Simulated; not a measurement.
# TiH (sextet): correlated methods under varied settings

What do other methods and options give for TiH (sextet) at this geometry, and how long do they take?

Computed with an electronic-structure code, Gaussian basis. Level: the settings change from run to run.

32 further runs of the same task are left out: 12 for a known fault of the program, 12 that didn't finish, 8 set aside as unsound or not needed.

### Step 1. The system

The geometry is a PBE0/def2-TZVP stationary point (not a proven minimum) of the parent state, kept for this charge and spin.

2 atoms, charge 0, spin multiplicity 6.

Atoms are counted from 1 here; the program's logs count them from 0.

Bond lengths: Ti1–H2 1.754 Å.

### Step 2. BCCD on ROHF/def2-SVP

in.yaml reads:

```yaml
crystal:
  periodic: [false, false, false]
  atoms:
    - {symbol: Ti, position_ang: [0.000000, 0.000000, 0.000000]}
    - {symbol: H, position_ang: [0.000000, 0.000000, 1.753968]}
basis:
  gaussian: {orbitals: def2-SVP, fitting: {mean_field: def2-universal-jkfit}, point_charges: [{charge: -1.00, position_ang: [3.175, 0.643, 0.167]}]}
magnetization: {spin_polarized: false, initial_magnetization: 5}
hamiltonian: {pseudopotentials: {relativity: none}}
correlation: {method: bccd, electrons: valence}
```

The run is started by

```bash
dft run in.yaml --threads 1 --pin off --events-out ev --progress --plain --max-ram 2393MiB
```

The program printed (excerpt; [...] marks lines left out):

```text
Functional definition: HF
  name "HF"
  cite "Fock, Z. Phys. 61, 126 (1930) doi:10.1007/BF01340294"
  parent pbe
[...]
282 factors; integrals over basis functions are off by at most 3.7e-1 eV
[...]
mean field -23095.36535655 eV, -848.7390222522 hartree, gradient 2.7e-10 eV, S^2 8.750000; 25 other end points of the search recorded, 0 dependent functions left out
[...]
determinant -23095.36535655 eV, -848.7390222522 hartree, with singles and doubles -23100.43429067 eV, -848.9253021453 hartree
determinant -23095.36352444 eV, -848.7389549234 hartree, with singles and doubles -23100.43329054 eV, -848.9252653913 hartree
determinant -23094.96474119 eV, -848.7242999095 hartree, with singles and doubles -23100.02280720 eV, -848.9101804068 hartree
determinant -23094.92658823 eV, -848.7228978141 hartree, with singles and doubles -23099.99320887 eV, -848.9090926883 hartree
determinant -23094.78682505 eV, -848.7177616118 hartree, with singles and doubles -23099.91040375 eV, -848.9060496563 hartree
determinant -23094.67104970 eV, -848.7135069461 hartree, with singles and doubles -23099.78888927 eV, -848.9015840812 hartree
determinant -23094.35458560 eV, -848.7018771052 hartree, with singles and doubles -23099.67713504 eV, -848.8974771894 hartree
determinant -23094.21376858 eV, -848.6967021748 hartree, with singles and doubles -23099.51025934 eV, -848.8913446205 hartree
determinant -23094.11134590 eV, -848.6929382109 hartree, with singles and doubles -23098.99305852 eV, -848.8723378407 hartree
determinant -23094.04846894 eV, -848.6906275252 hartree, with singles and doubles -23098.94419712 eV, -848.8705422174 hartree
determinant -23092.69212541 eV, -848.6407828198 hartree, with singles and doubles -23097.31652994 eV, -848.8107265520 hartree
determinant -23091.98888478 eV, -848.6149392035 hartree, with singles and doubles -23097.17499742 eV, -848.8055253277 hartree
determinant -23095.36535655 eV, -848.7390222522 hartree, with singles and doubles -23100.43786953 eV, -848.9254336661 hartree
determinant -23095.36352444 eV, -848.7389549234 hartree, with singles and doubles -23100.43769481 eV, -848.9254272454 hartree
determinant -23094.96474119 eV, -848.7242999095 hartree, with singles and doubles -23100.00995056 eV, -848.9097079341 hartree
determinant -23094.92658823 eV, -848.7228978141 hartree, with singles and doubles -23099.99613542 eV, -848.9092002368 hartree
determinant -23094.78682505 eV, -848.7177616118 hartree, with singles and doubles -23099.94193330 eV, -848.9072083456 hartree
5 core orbitals not correlated: weight in the atoms' cores, before any rotation towards them, 1.000 or more for the frozen orbitals, at most 0.000 for the correlated occupied ones
reference -23095.36535655 eV, -848.7390222522 hartree; 9, 4 occupied and 22, 27 virtual orbitals, 282 factors
second order -4.49111321 eV of doubles, -0.05750482 eV of singles
cycle   1  -5.06552087 eV  change    7.0e-3 eV  update   9.2e-3
[...]
cycle  17  -5.06052902 eV  change   -4.9e-6 eV  update   1.6e-5
Total energy: -23100.42588557 eV, -848.9249932637 hartree
```

Wall time 12 s (1 thread of Arm Neoverse V2, shared host).

From the report: correlation -5.0605 eV; largest double amplitude 0.04.

### Step 3. HF/6-31G

in.yaml reads:

```yaml
crystal:
  periodic: [false, false, false]
  atoms:
    - {symbol: Ti, position_ang: [0.000000, 0.000000, 0.000000]}
    - {symbol: H, position_ang: [0.000000, 0.000000, 1.753968]}
basis:
  gaussian: {orbitals: 6-31G}
magnetization: {spin_polarized: true, initial_magnetization: 5}
hamiltonian: {xc: hf}
accuracy: high
output: {orbitals: {seedname: orbitals}}
```

Launched as before.

The program printed (excerpt; [...] marks lines left out):

```text
Functional definition: HF
  name "HF"
  cite "Fock, Z. Phys. 61, 126 (1930) doi:10.1007/BF01340294"
  parent pbe
[...]
667 factors; integrals over basis functions are off by at most 3.0e-9 eV
[...]
mean field -23095.54976426 eV, -848.7457991107 hartree, gradient 1.7e-8 eV, S^2 8.750261; 13 other end points of the search recorded, 0 dependent functions left out
reference -23095.54976426 eV, -848.7457991107 hartree; 14, 9 occupied and 17, 22 virtual orbitals, 667 factors
Total energy: -23095.54976426 eV, -848.7457991107 hartree
```

Run time: 3.3 s. Hardware: 1 thread of Arm Neoverse V2, shared host.

From the report: ⟨S²⟩ of the determinant 8.750 (pure sextet: 8.75).

### Step 4. CCSD/def2-SVPD

in.yaml reads:

```yaml
crystal:
  periodic: [false, false, false]
  atoms:
    - {symbol: Ti, position_ang: [0.000000, 0.000000, 0.000000]}
    - {symbol: H, position_ang: [0.000000, 0.000000, 1.753968]}
basis:
  gaussian: {orbitals: def2-SVPD}
magnetization: {spin_polarized: false, initial_magnetization: 5}
hamiltonian: {xc: {name: PBE0}}
correlation: {method: ccsd, electrons: valence}
accuracy: high
```

Launched as before.

The program printed (excerpt; [...] marks lines left out):

```text
Functional definition: PBE0
  name "PBE0"
  cite "Adamo & Barone, J. Chem. Phys. 110, 6158 (1999) doi:10.1063/1.478522"
  cite "Perdew, Burke & Ernzerhof, Phys. Rev. Lett. 77, 3865 (1996) doi:10.1103/PhysRevLett.77.3865"
  parent pbe
[...]
812 factors; integrals over basis functions are off by at most 3.6e-9 eV
[...]
mean field -23116.21926658 eV, -849.5053893105 hartree, gradient 3.8e-8 eV, S^2 8.750000; 8 other end points of the search recorded, 0 dependent functions left out
[...]
5 core orbitals not correlated: weight in the atoms' cores, before any rotation towards them, 1.000 or more for the frozen orbitals, at most 0.000 for the correlated occupied ones
reference -23094.80665782 eV, -848.7184904527 hartree; 9, 4 occupied and 28, 33 virtual orbitals, 812 factors
second order -4.92988266 eV of doubles, -0.15250520 eV of singles
cycle   1  -5.37116042 eV  change   -2.9e-1 eV  update   5.0e-2
[...]
cycle  32  -5.50411399 eV  change   3.1e-10 eV  update   1.3e-9
Total energy: -23100.31077181 eV, -848.9207629109 hartree
```

Run time: 18 s. Hardware: 1 thread of Arm Neoverse V2, shared host.

From the report: correlation -5.5041 eV; T1 0.029; largest double amplitude 0.04. The orbitals are Kohn-Sham ones, so correlation energy and T1 don't compare with those on Hartree-Fock orbitals.

### Step 5. CCSD(T) on UHF/6-31G*

in.yaml reads:

```yaml
crystal:
  periodic: [false, false, false]
  atoms:
    - {symbol: Ti, position_ang: [0.000000, 0.000000, 0.000000]}
    - {symbol: H, position_ang: [0.000000, 0.000000, 1.753968]}
basis:
  gaussian: {orbitals: "6-31G*"}
magnetization: {spin_polarized: true, initial_magnetization: 5}
correlation: {method: ccsd_t, electrons: outside_noble_gas}
scf: {lower_state_search: full}
```

Same command.

The program printed (excerpt; [...] marks lines left out):

```text
Functional definition: HF
  name "HF"
  cite "Fock, Z. Phys. 61, 126 (1930) doi:10.1007/BF01340294"
  parent pbe
[...]
401 factors; integrals over basis functions are off by at most 4.7e-4 eV
[...]
mean field -23095.70223972 eV, -848.7514024806 hartree, gradient 4.2e-10 eV, S^2 8.752145; 56 other end points of the search recorded, 0 dependent functions left out
determinant -23095.70223972 eV, -848.7514024806 hartree, with singles and doubles -23096.14377618 eV, -848.7676286462 hartree
determinant -23095.70217960 eV, -848.7514002712 hartree, with singles and doubles -23096.14388051 eV, -848.7676324803 hartree
determinant -23095.52967148 eV, -848.7450607147 hartree, with singles and doubles -23096.03616262 eV, -848.7636739206 hartree
determinant -23095.51822329 eV, -848.7446400015 hartree, with singles and doubles -23095.95701850 eV, -848.7607654278 hartree
[...]
determinant -23095.24127487 eV, -848.7344623345 hartree, with singles and doubles -23096.14267886 eV, -848.7675883203 hartree
determinant -23094.82925185 eV, -848.7193207680 hartree, with singles and doubles -23095.95866006 eV, -848.7608257542 hartree
determinant -23094.79290464 eV, -848.7179850328 hartree, with singles and doubles -23095.80794655 eV, -848.7552871349 hartree
[...]
9 core orbitals not correlated: weight in the atoms' cores, before any rotation towards them, 0.998 or more for the frozen orbitals, at most 0.002 for the correlated occupied ones
reference -23095.43684392 eV, -848.7416493646 hartree; 5, 0 occupied and 24, 29 virtual orbitals, 401 factors
second order -0.61351570 eV of doubles, -0.00000000 eV of singles
cycle   1  -0.80554715 eV  change   -1.8e-6 eV  update   1.0e-5
cycle   2  -0.80554797 eV  change   -8.1e-7 eV  update   4.9e-6
perturbative correction -0.00891339 eV, -0.0003275610 hartree
Total energy: -23096.25130527 eV, -848.7715802674 hartree
```

Run time: 19 s. Hardware: 1 thread of Arm Neoverse V2, shared host.

From the report: ⟨S²⟩ of the determinant 8.752 (pure sextet: 8.75); correlation -0.8145 eV; T1 0.025; largest double amplitude 0.05.

### Step 6. BCCD(T) on ROHF/def2-SVPD

in.yaml reads:

```yaml
crystal:
  periodic: [false, false, false]
  atoms:
    - {symbol: Ti, position_ang: [0.000000, 0.000000, 0.000000]}
    - {symbol: H, position_ang: [0.000000, 0.000000, 1.753968]}
basis:
  gaussian: {orbitals: def2-SVPD}
magnetization: {spin_polarized: false, initial_magnetization: 5}
hamiltonian: {pseudopotentials: {relativity: none}}
correlation: {method: bccd_t, electrons: all}
scf: {omitted_lower_state_checks: [cluster_reference]}
```

The command is unchanged.

The program printed (excerpt; [...] marks lines left out):

```text
Functional definition: HF
  name "HF"
  cite "Fock, Z. Phys. 61, 126 (1930) doi:10.1007/BF01340294"
  parent pbe
[...]
439 factors; integrals over basis functions are off by at most 1.5e-3 eV
[...]
mean field -23095.01754528 eV, -848.7262404238 hartree, gradient 2.3e-6 eV, S^2 8.750000; 26 other end points of the search recorded, 0 dependent functions left out
reference -23095.01754528 eV, -848.7262404238 hartree; 14, 9 occupied and 28, 33 virtual orbitals, 439 factors
second order -4.86637800 eV of doubles, -0.05621800 eV of singles
cycle   1  -5.27007580 eV  change   -3.5e-1 eV  update   6.2e-2
[...]
cycle  14  -5.43024530 eV  change    9.7e-6 eV  update   1.8e-5
perturbative correction -0.13473008 eV, -0.0049512393 hartree
Total energy: -23100.58252067 eV, -848.9307494972 hartree
Checks for a lower state left out: cluster_reference
```

Run time: 4.5 s. Hardware: 1 thread of Arm Neoverse V2, shared host.

From the report: correlation -5.5650 eV; largest double amplitude 0.04.

### Step 7. The runs in one table

```tsv
level	correlated	functions	energy (eV)	time
BCCD on ROHF/def2-SVP (beside a point charge)	valence	36	-23100.4259	12 s
HF/6-31G		31	-23095.5498	3.3 s
CCSD/def2-SVPD (on PBE0 orbitals)	valence	42	-23100.3108	18 s
CCSD(T) on UHF/6-31G*	outside noble gas	38	-23096.2513	19 s
BCCD(T) on ROHF/def2-SVPD	all	42	-23100.5825	4.5 s
```

### Step 8. What came out

| quantity | value |
| --- | --- |
| runs | 5 |
| quickest | HF/6-31G, 3.3 s |
| slowest | CCSD(T) on UHF/6-31G*, 19 s |

In words: Total energies in different bases, with other cores or another treatment of relativity can't be set against each other. CCSD(T) on UHF/6-31G* took 6 times as long as HF/6-31G; the jobs differ in more than the method.
